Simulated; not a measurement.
**Te (tellurium): relaxing cell and atoms and phonons**

Aim: for Te (tellurium), 2 runs in a chain (relaxing cell and atoms and phonons).

The COD entry's cell or inner coordinates are ideal or old and differ from later refinements, so a difference from it is no clean test against experiment.

Program: an electronic-structure code. Level of theory: DFT r2SCAN+rVV10, scalar-relativistic, plane waves, PAW. These are calculated values, not measurements.

**Measured values to compare with.**

“Influence of Deposition Method on the Structural and Optical Properties of Ge2Sb2Te5”, 2021, pmc:8269865 reports, for a bulk crystal of Te at 300 K: Raman line 90 cm⁻¹.

The results are compared with them further down.

**1. The system as given**

The structure is trigonal, space group P3_121 (No. 152). Conventional cell: a = 4.454 Å, b = 4.454 Å, c = 5.924 Å, α = 90.00°, β = 90.00°, γ = 120.00°. Te (site symmetry 2) has 2 Te at 2.86 Å in its first shell of neighbours.

As a file:

```
CELL_PARAMETERS angstrom
4.45400 0.00000 0.00000
-2.22700 3.85728 0.00000
0.00000 0.00000 5.92400
ATOMIC_POSITIONS crystal
Te 0.26900 0.00000 0.33333
Te 0.00000 0.26900 0.66667
Te 0.73100 0.73100 0.00000
```

The structure rests on an entry of the Crystallography Open Database; cell or positions may have been set otherwise for this series.

**2. Relaxing cell and atoms: Te (tellurium), no spin**

Input file input.yaml:

```yaml
crystal:
  lattice:
    - [4.454, 0.0, 0.0]
    - [-2.227, 3.857277148, 0.0]
    - [0.0, 0.0, 5.924]
  atoms:
    - { symbol: Te, position: [0.269, 0.0, 0.3333333333] }
    - { symbol: Te, position: [0.0, 0.269, 0.6666666667] }
    - { symbol: Te, position: [0.731, 0.731, 0.0] }
scf:
  occupations: { method: gaussian, width: 0.05 }
output:
  forces: true
  stress: true
  eigenvalues: true
hamiltonian:
  xc: r2scan
  dispersion: rvv10
kpoints:
  mp_grid: { grid: [12, 12, 10] }
basis:
  ecutwfc: 420
relax:
  f_tol: 0.001
  max_steps: 100
  cell: { stress_tol: 0.02 }
```

The run is started by

```
$ dft run input.yaml --threads 4 --pin off --max-ram 8192MiB --backend cpu --events-out ev --progress --plain --runs-dir out
```

The program printed:

```text
Warning: basis.ecutwfc = 420 eV is below the records' recommended 500 eV, and the density's cutoff is lower with it unless basis.ecutrho_ratio is high enough to keep the records' density cutoff: compare with a run at a higher cutoff
Warning: RAYON_NUM_THREADS=4 ignored (pool sized by the plan → 4); use --threads N
Engine: dft, aarch64-unknown-linux-gnu
Pseudopotentials: kind: paw
Pseudopotential: Te, paw, valence charge 16, recommended cutoff 500 eV (meta_gga), Te.paw
Functional definition: r2SCAN+rVV10
  parameter k0 = 0.174
  parameter k1 = 0.065
  parameter a1 = 4.9479
  exchange = r2scan_x(k0 = k0, k1 = k1, a1 = a1)
  correlation = r2scan_c + rvv10(11.95, 0.0093)
Crystal: 3 atoms, lattice volume = 101.776 Å³
Basis set: ecut = 420 eV, 1993 PW (Γ), exchange–correlation on 144×144×180 points (64 copies of the dense FFT grid, shifted against one another)
Bands: 29, of which v1, the nominal top of the filled ones, is band 24 counted from 1 (23 counted from 0)
Symmetry: 6 space group operations
Space group: P3121 (ITA 152), of the structure as read, at distance tolerance 4.7e-5 Å
k-points: 162 of 1440 (time reversal used)
Non-local potential: Te, projectors of the file, l = 0: 2, l = 1: 2, l = 2: 2, l = 3: 2
PAW form: soft (Blöchl's): semilocal exchange-correlation on the pseudo side does not see the compensation charge
rVV10 density: all electrons in the spheres
PAW frozen core: Te, regenerated for the run's functional (the file was generated under x = pbe(κ = 0.804, μ = 0.2195149727645171), c = pbe(β = 0.06672455060314922))
PAW one-centre angular grid: Te, 590 points (default); XC on 160 Gauss nodes
Initial density: superposition of atomic densities (neutral atoms: chi_scale 0, normalization atom), corrected by the library's trained network
Initial wavefunctions: pseudopotential atomic-orbital guess
Functional: x = r2scan, c = r2scan + rvv10(b = 11.95, C = 0.0093); τ floored in thin density (d = 2e-4 eV/Å³)
SCF iter   1: F=—  HF=-20978.420516 eV  |F-HF|=—  |Δ(HF+E_count)|=         —  Δρ=3.34e-3  dr2=9.54e-3  dr2_τ=2.63e-3  ethr=1.77e-3  ⟨swp⟩=7.5  Hψ=22180  notcnv=0
preconditioner: auto → Resta (q_TF=auto, 2.407 Å⁻¹)  ε∞=3.9  [insulator: Δε(μ)=0.334 eV  Ē_g=9.097 eV  σ=0.050 eV  W_gap=1.00  n_scr=22 (ndim 8)  ℏωp=15.6 eV  f_vac=0.027  D(μ)=0.00/eV (n_scr^D=0)  ε∞_Penn≈3.9]
SCF iter   2: F=—  HF=-20978.431891 eV  |F-HF|=—  |Δ(HF+E_count)|=   1.14e-2  Δρ=1.97e-3  dr2=2.81e-3  dr2_τ=4.17e-5  ethr=1.99e-5  ⟨swp⟩=2.0  Hψ=8028  notcnv=0  defer=161
SCF iter   3: F=—  HF=-20978.432967 eV  |F-HF|=—  |Δ(HF+E_count)|=   1.08e-3  Δρ=4.46e-4  dr2=1.03e-4  dr2_τ=1.30e-5  ethr=5.85e-6  ⟨swp⟩=2.0  Hψ=9068  notcnv=0  defer=161
SCF iter   4: F=—  HF=-20978.432925 eV  |F-HF|=—  |Δ(HF+E_count)|=   4.26e-5  Δρ=1.33e-4  dr2=1.05e-5  dr2_τ=2.44e-7  ethr=2.16e-7  ⟨swp⟩=2.0  Hψ=8425  notcnv=0  defer=161
SCF iter   5: F=—  HF=-20978.432936 eV  |F-HF|=—  |Δ(HF+E_count)|=   1.12e-5  Δρ=2.30e-5  dr2=4.81e-7  dr2_τ=1.82e-8  ethr=2.20e-8  ⟨swp⟩=2.0  Hψ=8425  notcnv=0  defer=161
SCF iter   6: F=-20978.432937 eV  HF=-20978.432937 eV  |F-HF|=9.48e-9  |Δ(HF+E_count)|=   6.12e-7  Δρ=5.64e-6  dr2=3.77e-8  dr2_τ=1.43e-9  ethr=2.08e-10  ⟨swp⟩=10.5  Hψ=21557  notcnv=0
SCF 1 converged in 6 iterations: F = -20978.432937 eV  dr2 = 3.77e-8
relax step   1: F+E_penalty+E_count = -20978.43293664 eV  Δ(F+E_penalty+E_count) = +0.000e0 eV  max|allowed force component| = 6.329e-2 eV/Å  Δτ_max = 0.0000 Å  P = +0.036 GPa  Ω = 101.776 Å³  (6 SCF iters, dr2 threshold 1.00e-7 eV, accepted)
Crystal: 3 atoms, lattice volume = 102.281 Å³
Basis set: ecut = 420 eV, 2017 PW (Γ), exchange–correlation on 144×144×180 points (64 copies of the dense FFT grid, shifted against one another)
rVV10 density: all electrons in the spheres
Initial density: handed on by an earlier stage of this run
Initial wavefunctions: those handed on with the density
iter 1 solved again at ethr=4.67e-7 eV; its pass at ethr=3.10e-3 eV (dr2=2.24e-4 eV) is discarded
SCF iter   1: F=—  HF=-20978.429661 eV  |F-HF|=—  |Δ(HF+E_count)|=         —  Δρ=6.49e-4  dr2=2.80e-4  dr2_τ=5.26e-3  ethr=4.67e-7  ⟨swp⟩=3.0  Hψ=26474  notcnv=0
preconditioner: auto → Resta (q_TF=auto, 2.405 Å⁻¹)  ε∞=3.9  [insulator: Δε(μ)=0.316 eV  Ē_g=9.102 eV  σ=0.050 eV  W_gap=1.00  n_scr=22 (ndim 8)  ℏωp=15.6 eV  f_vac=0.025  D(μ)=0.00/eV (n_scr^D=0)  ε∞_Penn≈3.9]
SCF iter   2: F=—  HF=-20978.434569 eV  |F-HF|=—  |Δ(HF+E_count)|=   4.91e-3  Δρ=3.72e-4  dr2=9.07e-5  dr2_τ=1.51e-6  ethr=4.67e-7  ⟨swp⟩=3.0  Hψ=10024  notcnv=0
SCF iter   3: F=—  HF=-20978.434597 eV  |F-HF|=—  |Δ(HF+E_count)|=   2.84e-5  Δρ=1.01e-4  dr2=9.34e-6  dr2_τ=4.06e-7  ethr=1.89e-7  ⟨swp⟩=2.4  Hψ=7146  notcnv=0
SCF iter   4: F=—  HF=-20978.434599 eV  |F-HF|=—  |Δ(HF+E_count)|=   2.10e-6  Δρ=3.32e-5  dr2=1.31e-6  dr2_τ=1.18e-8  ethr=1.95e-8  ⟨swp⟩=3.0  Hψ=8700  notcnv=0
SCF iter   5: F=-20978.434600 eV  HF=-20978.434600 eV  |F-HF|=9.42e-8  |Δ(HF+E_count)|=   1.05e-6  Δρ=1.29e-5  dr2=1.90e-7  dr2_τ=2.67e-9  ethr=5.22e-10  ⟨swp⟩=7.1  Hψ=20029  notcnv=0
SCF 2 converged in 5 iterations: F = -20978.434600 eV  dr2 = 1.90e-7
relax step   2: F+E_penalty+E_count = -20978.43460046 eV  Δ(F+E_penalty+E_count) = -1.664e-3 eV  max|allowed force component| = 7.260e-3 eV/Å  Δτ_max = 0.0140 Å  P = +0.061 GPa  Ω = 102.281 Å³  energy of the carried Pulay correction = -1.233e-4 eV  (5 SCF iters, dr2 threshold 2.50e-7 eV, accepted)
Crystal: 3 atoms, lattice volume = 102.680 Å³
Basis set: ecut = 420 eV, 2041 PW (Γ), exchange–correlation on 144×144×180 points (64 copies of the dense FFT grid, shifted against one another)
rVV10 density: all electrons in the spheres
iter 1 solved again at ethr=3.83e-8 eV; its pass at ethr=3.10e-3 eV (dr2=1.84e-5 eV) is discarded
SCF iter   1: F=—  HF=-20978.434168 eV  |F-HF|=—  |Δ(HF+E_count)|=         —  Δρ=1.51e-4  dr2=1.66e-5  dr2_τ=3.51e-4  ethr=3.83e-8  ⟨swp⟩=3.0  Hψ=25963  notcnv=0
preconditioner: auto → Resta (q_TF=auto, 2.404 Å⁻¹)  ε∞=3.9  [insulator: Δε(μ)=0.327 eV  Ē_g=9.096 eV  σ=0.050 eV  W_gap=1.00  n_scr=22 (ndim 8)  ℏωp=15.5 eV  f_vac=0.026  D(μ)=0.00/eV (n_scr^D=0)  ε∞_Penn≈3.9]
SCF iter   2: F=—  HF=-20978.434638 eV  |F-HF|=—  |Δ(HF+E_count)|=   4.70e-4  Δρ=8.41e-5  dr2=4.94e-6  dr2_τ=1.10e-7  ethr=3.46e-8  ⟨swp⟩=3.0  Hψ=10056  notcnv=0
SCF iter   3: F=—  HF=-20978.434641 eV  |F-HF|=—  |Δ(HF+E_count)|=   3.30e-6  Δρ=2.24e-5  dr2=5.52e-7  dr2_τ=1.66e-8  ethr=1.03e-8  ⟨swp⟩=2.0  Hψ=5735  notcnv=0
SCF iter   4: F=—  HF=-20978.434642 eV  |F-HF|=—  |Δ(HF+E_count)|=   4.07e-7  Δρ=7.59e-6  dr2=5.41e-8  dr2_τ=1.23e-9  ethr=1.15e-9  ⟨swp⟩=2.0  Hψ=6156  notcnv=0
SCF iter   5: F=-20978.434642 eV  HF=-20978.434642 eV  |F-HF|=1.61e-8  |Δ(HF+E_count)|=   1.05e-7  Δρ=3.72e-6  dr2=1.17e-8  dr2_τ=2.62e-10  ethr=3.16e-11  ⟨swp⟩=5.3  Hψ=16428  notcnv=0
SCF 3 converged in 5 iterations: F = -20978.434642 eV  dr2 = 1.17e-8
relax step   3: F+E_penalty+E_count = -20978.43464169 eV  Δ(F+E_penalty+E_count) = -4.123e-5 eV  max|allowed force component| = 7.289e-3 eV/Å  Δτ_max = 0.0032 Å  P = -0.034 GPa  Ω = 102.680 Å³  energy of the carried Pulay correction = -2.202e-4 eV  (5 SCF iters, dr2 threshold 1.52e-8 eV, accepted)
Crystal: 3 atoms, lattice volume = 102.791 Å³
rVV10 density: all electrons in the spheres
iter 1 solved again at ethr=3.00e-8 eV; its pass at ethr=3.10e-3 eV (dr2=1.44e-5 eV) is discarded
SCF iter   1: F=—  HF=-20978.434470 eV  |F-HF|=—  |Δ(HF+E_count)|=         —  Δρ=1.26e-4  dr2=1.19e-5  dr2_τ=2.13e-4  ethr=3.00e-8  ⟨swp⟩=3.0  Hψ=26077  notcnv=0
preconditioner: auto → Resta (q_TF=auto, 2.403 Å⁻¹)  ε∞=3.9  [insulator: Δε(μ)=0.339 eV  Ē_g=9.102 eV  σ=0.050 eV  W_gap=1.00  n_scr=22 (ndim 8)  ℏωp=15.5 eV  f_vac=0.026  D(μ)=0.00/eV (n_scr^D=0)  ε∞_Penn≈3.9]
SCF iter   2: F=—  HF=-20978.434669 eV  |F-HF|=—  |Δ(HF+E_count)|=   1.99e-4  Δρ=7.84e-5  dr2=4.11e-6  dr2_τ=8.03e-8  ethr=2.47e-8  ⟨swp⟩=3.0  Hψ=9990  notcnv=0
SCF iter   3: F=—  HF=-20978.434670 eV  |F-HF|=—  |Δ(HF+E_count)|=   1.32e-6  Δρ=1.63e-5  dr2=3.29e-7  dr2_τ=1.51e-8  ethr=8.55e-9  ⟨swp⟩=3.0  Hψ=8586  notcnv=0
SCF iter   4: F=—  HF=-20978.434670 eV  |F-HF|=—  |Δ(HF+E_count)|=   1.63e-7  Δρ=6.83e-6  dr2=4.59e-8  dr2_τ=1.11e-9  ethr=6.85e-10  ⟨swp⟩=3.0  Hψ=8586  notcnv=0
SCF iter   5: F=-20978.434670 eV  HF=-20978.434670 eV  |F-HF|=6.18e-9  |Δ(HF+E_count)|=   7.09e-8  Δρ=2.60e-6  dr2=5.58e-9  dr2_τ=1.73e-10  ethr=4.30e-11  ⟨swp⟩=5.4  Hψ=16533  notcnv=0
SCF 4 converged in 5 iterations: F = -20978.434670 eV  dr2 = 5.58e-9
relax step   4: F+E_penalty+E_count = -20978.43467042 eV  Δ(F+E_penalty+E_count) = -2.873e-5 eV  max|allowed force component| = 5.839e-3 eV/Å  Δτ_max = 0.0027 Å  P = +0.020 GPa  Ω = 102.791 Å³  energy of the carried Pulay correction = -2.470e-4 eV  (5 SCF iters, dr2 threshold 2.06e-8 eV, accepted)
Crystal: 3 atoms, lattice volume = 102.806 Å³
rVV10 density: all electrons in the spheres
iter 1 solved again at ethr=2.11e-9 eV; its pass at ethr=3.10e-3 eV (dr2=1.01e-6 eV) is discarded
SCF iter   1: F=—  HF=-20978.434658 eV  |F-HF|=—  |Δ(HF+E_count)|=         —  Δρ=4.78e-5  dr2=1.59e-6  dr2_τ=2.17e-5  ethr=2.11e-9  ⟨swp⟩=3.0  Hψ=27087  notcnv=0
preconditioner: auto → Resta (q_TF=auto, 2.403 Å⁻¹)  ε∞=3.9  [insulator: Δε(μ)=0.345 eV  Ē_g=9.100 eV  σ=0.050 eV  W_gap=1.00  n_scr=22 (ndim 8)  ℏωp=15.5 eV  f_vac=0.026  D(μ)=0.00/eV (n_scr^D=0)  ε∞_Penn≈3.9]
SCF iter   2: F=—  HF=-20978.434678 eV  |F-HF|=—  |Δ(HF+E_count)|=   2.00e-5  Δρ=2.76e-5  dr2=5.68e-7  dr2_τ=8.22e-9  ethr=2.11e-9  ⟨swp⟩=2.1  Hψ=8268  notcnv=0
SCF iter   3: F=—  HF=-20978.434678 eV  |F-HF|=—  |Δ(HF+E_count)|=   1.82e-7  Δρ=7.57e-6  dr2=5.02e-8  dr2_τ=2.27e-9  ethr=1.18e-9  ⟨swp⟩=2.0  Hψ=6217  notcnv=0
SCF iter   4: F=—  HF=-20978.434678 eV  |F-HF|=—  |Δ(HF+E_count)|=   9.21e-9  Δρ=2.43e-6  dr2=5.98e-9  dr2_τ=8.12e-11  ethr=1.05e-10  ⟨swp⟩=3.0  Hψ=8634  notcnv=0
SCF iter   5: F=-20978.434678 eV  HF=-20978.434678 eV  |F-HF|=2.66e-10  |Δ(HF+E_count)|=   3.99e-9  Δρ=9.20e-7  dr2=8.94e-10  dr2_τ=1.21e-11  ethr=4.44e-12  ⟨swp⟩=5.0  Hψ=15404  notcnv=0
SCF 5 converged in 5 iterations: F = -20978.434678 eV  dr2 = 8.94e-10
relax step   5: F+E_penalty+E_count = -20978.43467814 eV  Δ(F+E_penalty+E_count) = -7.712e-6 eV  max|allowed force component| = 5.507e-5 eV/Å  Δτ_max = 0.0009 Å  P = +0.002 GPa  Ω = 102.806 Å³  energy of the carried Pulay correction = -2.505e-4 eV  (5 SCF iters, dr2 threshold 2.13e-9 eV, accepted)
rVV10 density: all electrons in the spheres
Initial wavefunctions: pseudopotential atomic-orbital guess (no wavefunctions were taken with the density)
iter 1 solved again at ethr=3.72e-7 eV; its pass at ethr=3.10e-3 eV (dr2=1.79e-4 eV) is discarded
SCF iter   1: F=—  HF=-20978.434922 eV  |F-HF|=—  |Δ(HF+E_count)|=         —  Δρ=2.35e-5  dr2=3.08e-8  dr2_τ=6.79e-8  ethr=3.72e-7  ⟨swp⟩=3.0  Hψ=33418  notcnv=0
eigensolver tolerance schedule: the retry pair's looser diagonalisation over-reported the residual by 5812.07 of it (diagonalisation noise at 2.32 of the residual, at the tolerance the schedule requests for it); recorded, not acted on — ethr = c·dr2/N_el stays at c = 1.0e-1
preconditioner: auto → Resta (q_TF=auto, 2.403 Å⁻¹)  ε∞=3.9  [insulator: Δε(μ)=0.344 eV  Ē_g=9.100 eV  σ=0.050 eV  W_gap=1.00  n_scr=22 (ndim 8)  ℏωp=15.5 eV  f_vac=0.026  D(μ)=0.00/eV (n_scr^D=0)  ε∞_Penn≈3.9]
SCF iter   2: F=—  HF=-20978.434926 eV  |F-HF|=—  |Δ(HF+E_count)|=   4.00e-6  Δρ=1.17e-5  dr2=6.66e-9  dr2_τ=3.43e-8  ethr=6.41e-11  ⟨swp⟩=3.0  Hψ=9934  notcnv=0
SCF iter   3: F=—  HF=-20978.434927 eV  |F-HF|=—  |Δ(HF+E_count)|=   4.45e-7  Δρ=2.48e-6  dr2=7.86e-10  dr2_τ=1.40e-9  ethr=1.39e-11  ⟨swp⟩=3.0  Hψ=8586  notcnv=0
SCF iter   4: F=—  HF=-20978.434927 eV  |F-HF|=—  |Δ(HF+E_count)|=   1.84e-8  Δρ=2.25e-7  dr2=1.58e-11  dr2_τ=1.28e-11  ethr=1.64e-12  ⟨swp⟩=2.0  Hψ=6180  notcnv=0
SCF iter   5: F=-20978.434927 eV  HF=-20978.434927 eV  |F-HF|=7.28e-12  |Δ(HF+E_count)|=  1.24e-10  Δρ=7.14e-8  dr2=1.40e-12  dr2_τ=1.17e-12  ethr=1.00e-12  ⟨swp⟩=6.5  Hψ=20700  notcnv=0
SCF 6 converged in 5 iterations: F = -20978.434927 eV  dr2 = 1.40e-12
relax step   6: F+E_penalty+E_count = -20978.43492659 eV  Δ(F+E_penalty+E_count) = -2.485e-4 eV  max|allowed force component| = 7.400e-5 eV/Å  Δτ_max = 0.0000 Å  P = +0.001 GPa  Ω = 102.806 Å³  stress off target by 1.46e-3 GPa  SCF on the basis re-selected at this cell (its energy is not comparable with the rows above)  (5 SCF iters)
basis re-selected at this cell: Δ(F+E_penalty+E_count) = -2.485e-4 eV, ΔP = -0.001 GPa vs the last step (what re-selecting the basis moved, of the pressure what is left beyond the Pulay correction that the steps carried, after the strain that the cell walked since its last selection, with what the two solves' SCF thresholds leave and, on support functions, any second-order correction that the steps lacked; it is no measure of the basis error at this ecutwfc). This SCF's stress stands 1.46e-3 GPa from its target on what of the cell is left free (relax.cell.stress_tol is 2.00e-2 GPa) and its largest allowed force component is 7.40e-5 eV/Å (relax.f_tol is 1.00e-3 eV/Å): within both
SCF converged after 5 iterations
Free energy (F): -20978.434927 eV
Harris-Foulkes:  -20978.434927 eV  (|F-HF|=7.28e-12)
Internal energy: -20978.434927 eV  (E = F + TS)
E sigma→0 (E₀):  -20978.434927 eV
Fermi energy:    8.601767 eV
--- Per-component energies (eV) ---
  E_band       = -843.326303
  E_kinetic    = 538.576784
  E_local      = -3859.170314  (includes V_loc(G=0)·N_el)
  E_nonlocal   = -931.562262
  E_hartree    = 2446.708752
  E_xc         = -338.295490
  E_vxc        = -332.466243  (∫ρ·V_xc dr)
  E_paw        = -14058.363052  (= ΣΔE_a)
  E_vpaw       = -1172.582538  (= ΣTr[D̂ρ^β])
  E_aug_tail   = -0.000213  (compensation charges beyond the density's cutoff)
  E_vtau       = 20.461046  (kinetic-family band-sum trace: ∫τ·v_τ [+ j·A + Jᵃ·Aᵃ] dr)
  E_ewald      = -4777.183697
  E_core_change = 0.854566  (= ΣΔE_core)
  E_smearing   = -0.000000  (= −TS)
  E_closure    = 0.000000  (closes the sum)
  Σ components = -20978.434927   (vs F -20978.434927, Δ=0.00e0)
--- Forces (eV/Å), atoms counted from 1 ---
  atom   1  Te    -0.00007400    -0.00000000    -0.00000000
  atom   2  Te     0.00003700    -0.00006409     0.00000000
  atom   3  Te     0.00003700     0.00006409     0.00000000
  max |Σ_I F_I| component: 1.62e-17 eV/Å
--- Stress (GPa, compression-positive) ---
        0.001014       0.000000       0.000000
        0.000000       0.001014       0.000000
        0.000000       0.000000       0.001457
  P = ⅓ Tr σ = 0.0012 GPa (0.012 kbar)
--- Band table (eV; the first three rows and the last of 162) ---
  k-point 0: bands = ["-29.8486", "-29.8486", "-29.7910", "-29.7863", "-29.7863", "-29.7119", "-29.6356", "-29.6315", "-29.6315", "-29.5952", "-29.5933", "-29.5933", "-29.5709", "-29.5430", "-29.5430", "-5.6899", "-2.1889", "-2.1889", "5.2356", "5.5677", "5.5677", "6.7259", "6.7259", "7.6053", "9.5824", "9.5824", "10.2388", "13.7703", "13.7703"]
  k-point 1: bands = ["-29.8569", "-29.8390", "-29.7914", "-29.7900", "-29.7818", "-29.7142", "-29.6356", "-29.6332", "-29.6295", "-29.5951", "-29.5939", "-29.5929", "-29.5697", "-29.5433", "-29.5432", "-5.6517", "-2.7927", "-1.5703", "5.2579", "5.3061", "5.7364", "6.7521", "6.7669", "7.5969", "9.5088", "9.5319", "10.1450", "13.6054", "14.0535"]
  k-point 2: bands = ["-29.8638", "-29.8289", "-29.7930", "-29.7926", "-29.7763", "-29.7205", "-29.6357", "-29.6346", "-29.6276", "-29.5948", "-29.5947", "-29.5927", "-29.5665", "-29.5443", "-29.5437", "-5.5376", "-3.3622", "-0.9676", "4.9785", "5.3220", "5.8095", "6.8221", "6.8778", "7.5706", "9.3574", "9.3891", "9.9085", "13.3677", "14.5176"]
  k-point 161: bands = ["-29.8717", "-29.8011", "-29.8011", "-29.7936", "-29.7501", "-29.7501", "-29.6375", "-29.6375", "-29.6223", "-29.6010", "-29.5910", "-29.5910", "-29.5654", "-29.5654", "-29.5278", "-3.7990", "-3.7990", "-1.8669", "3.0607", "3.2789", "3.2789", "7.3419", "8.4273", "8.4273", "8.7714", "9.9897", "9.9897", "14.7067", "15.3714"]
--- Relaxed structure (5 steps of the walk, 5 accepted, 1 SCFs on fresh bases) ---
  F+E_penalty+E_count = -20978.43492659 eV   max|allowed force component| = 7.400e-5 eV/Å   (the final SCF, on the basis selected at the relaxed cell)
  cell:  # Å, volume = 102.8057 Å³
    - [4.467476825200808, -1.5693432677924453e-32, 4.02893282889134e-18]
    - [-2.233738412600404, 3.8689484214421515, -2.0144664144456664e-18]
    - [5.3586434844550495e-18, 5.213909135088615e-33, 5.947875179713051]
  atoms:
    - { symbol: Te, position: [0.26471508096169466, 1.1243186639918575e-19, 0.33333333333333337] }
    - { symbol: Te, position: [2.695592312062663e-17, 0.2647150809616947, 0.6666666666666667] }
    - { symbol: Te, position: [0.7352849190383053, 0.7352849190383053, 2.0650348523547885e-19] }
```

Wall time 3.6 min (4 threads of Arm Neoverse N1, shared host); peak memory 0.84 GiB.

The steps of the relaxation:

```
step  E - E(step 1) (eV/cell)  largest force component (eV/Å)  pressure (GPa)  volume (Å³)
   1                   0.0000                          0.0633            0.04       101.78
   2                  -0.0017                          0.0073            0.06       102.28
   3                  -0.0017                          0.0073           -0.03       102.68
   4                  -0.0017                          0.0058            0.02       102.79
   5                  -0.0017                          0.0001            0.00       102.81
   6                  -0.0020                          0.0001            0.00       102.81
```

Step 1 is the start. Step 6 repeats the geometry before it on a plane-wave basis chosen anew for that cell, so its energy need not be comparable with the rows above. The cutoff lies under the recommended one, as the log warns, so the cell and pressures carry a basis error.

|  | before | after | change |
| --- | --- | --- | --- |
| a (Å) | 4.454 | 4.467 | +0.3 % |
| b (Å) | 4.454 | 4.467 | +0.3 % |
| c (Å) | 5.924 | 5.948 | +0.4 % |
| volume (Å³/atom) | 33.93 | 34.27 | +1.0 % |
| shortest distance (Å) | 2.865 | 2.851 | -0.5 % |
| space group (0.01 Å) | P3_121 | P3_121 | same |

The run keeps the 6 symmetry operations of the start, so it could not have lowered the symmetry.

(Continued in part 2 of 2.)
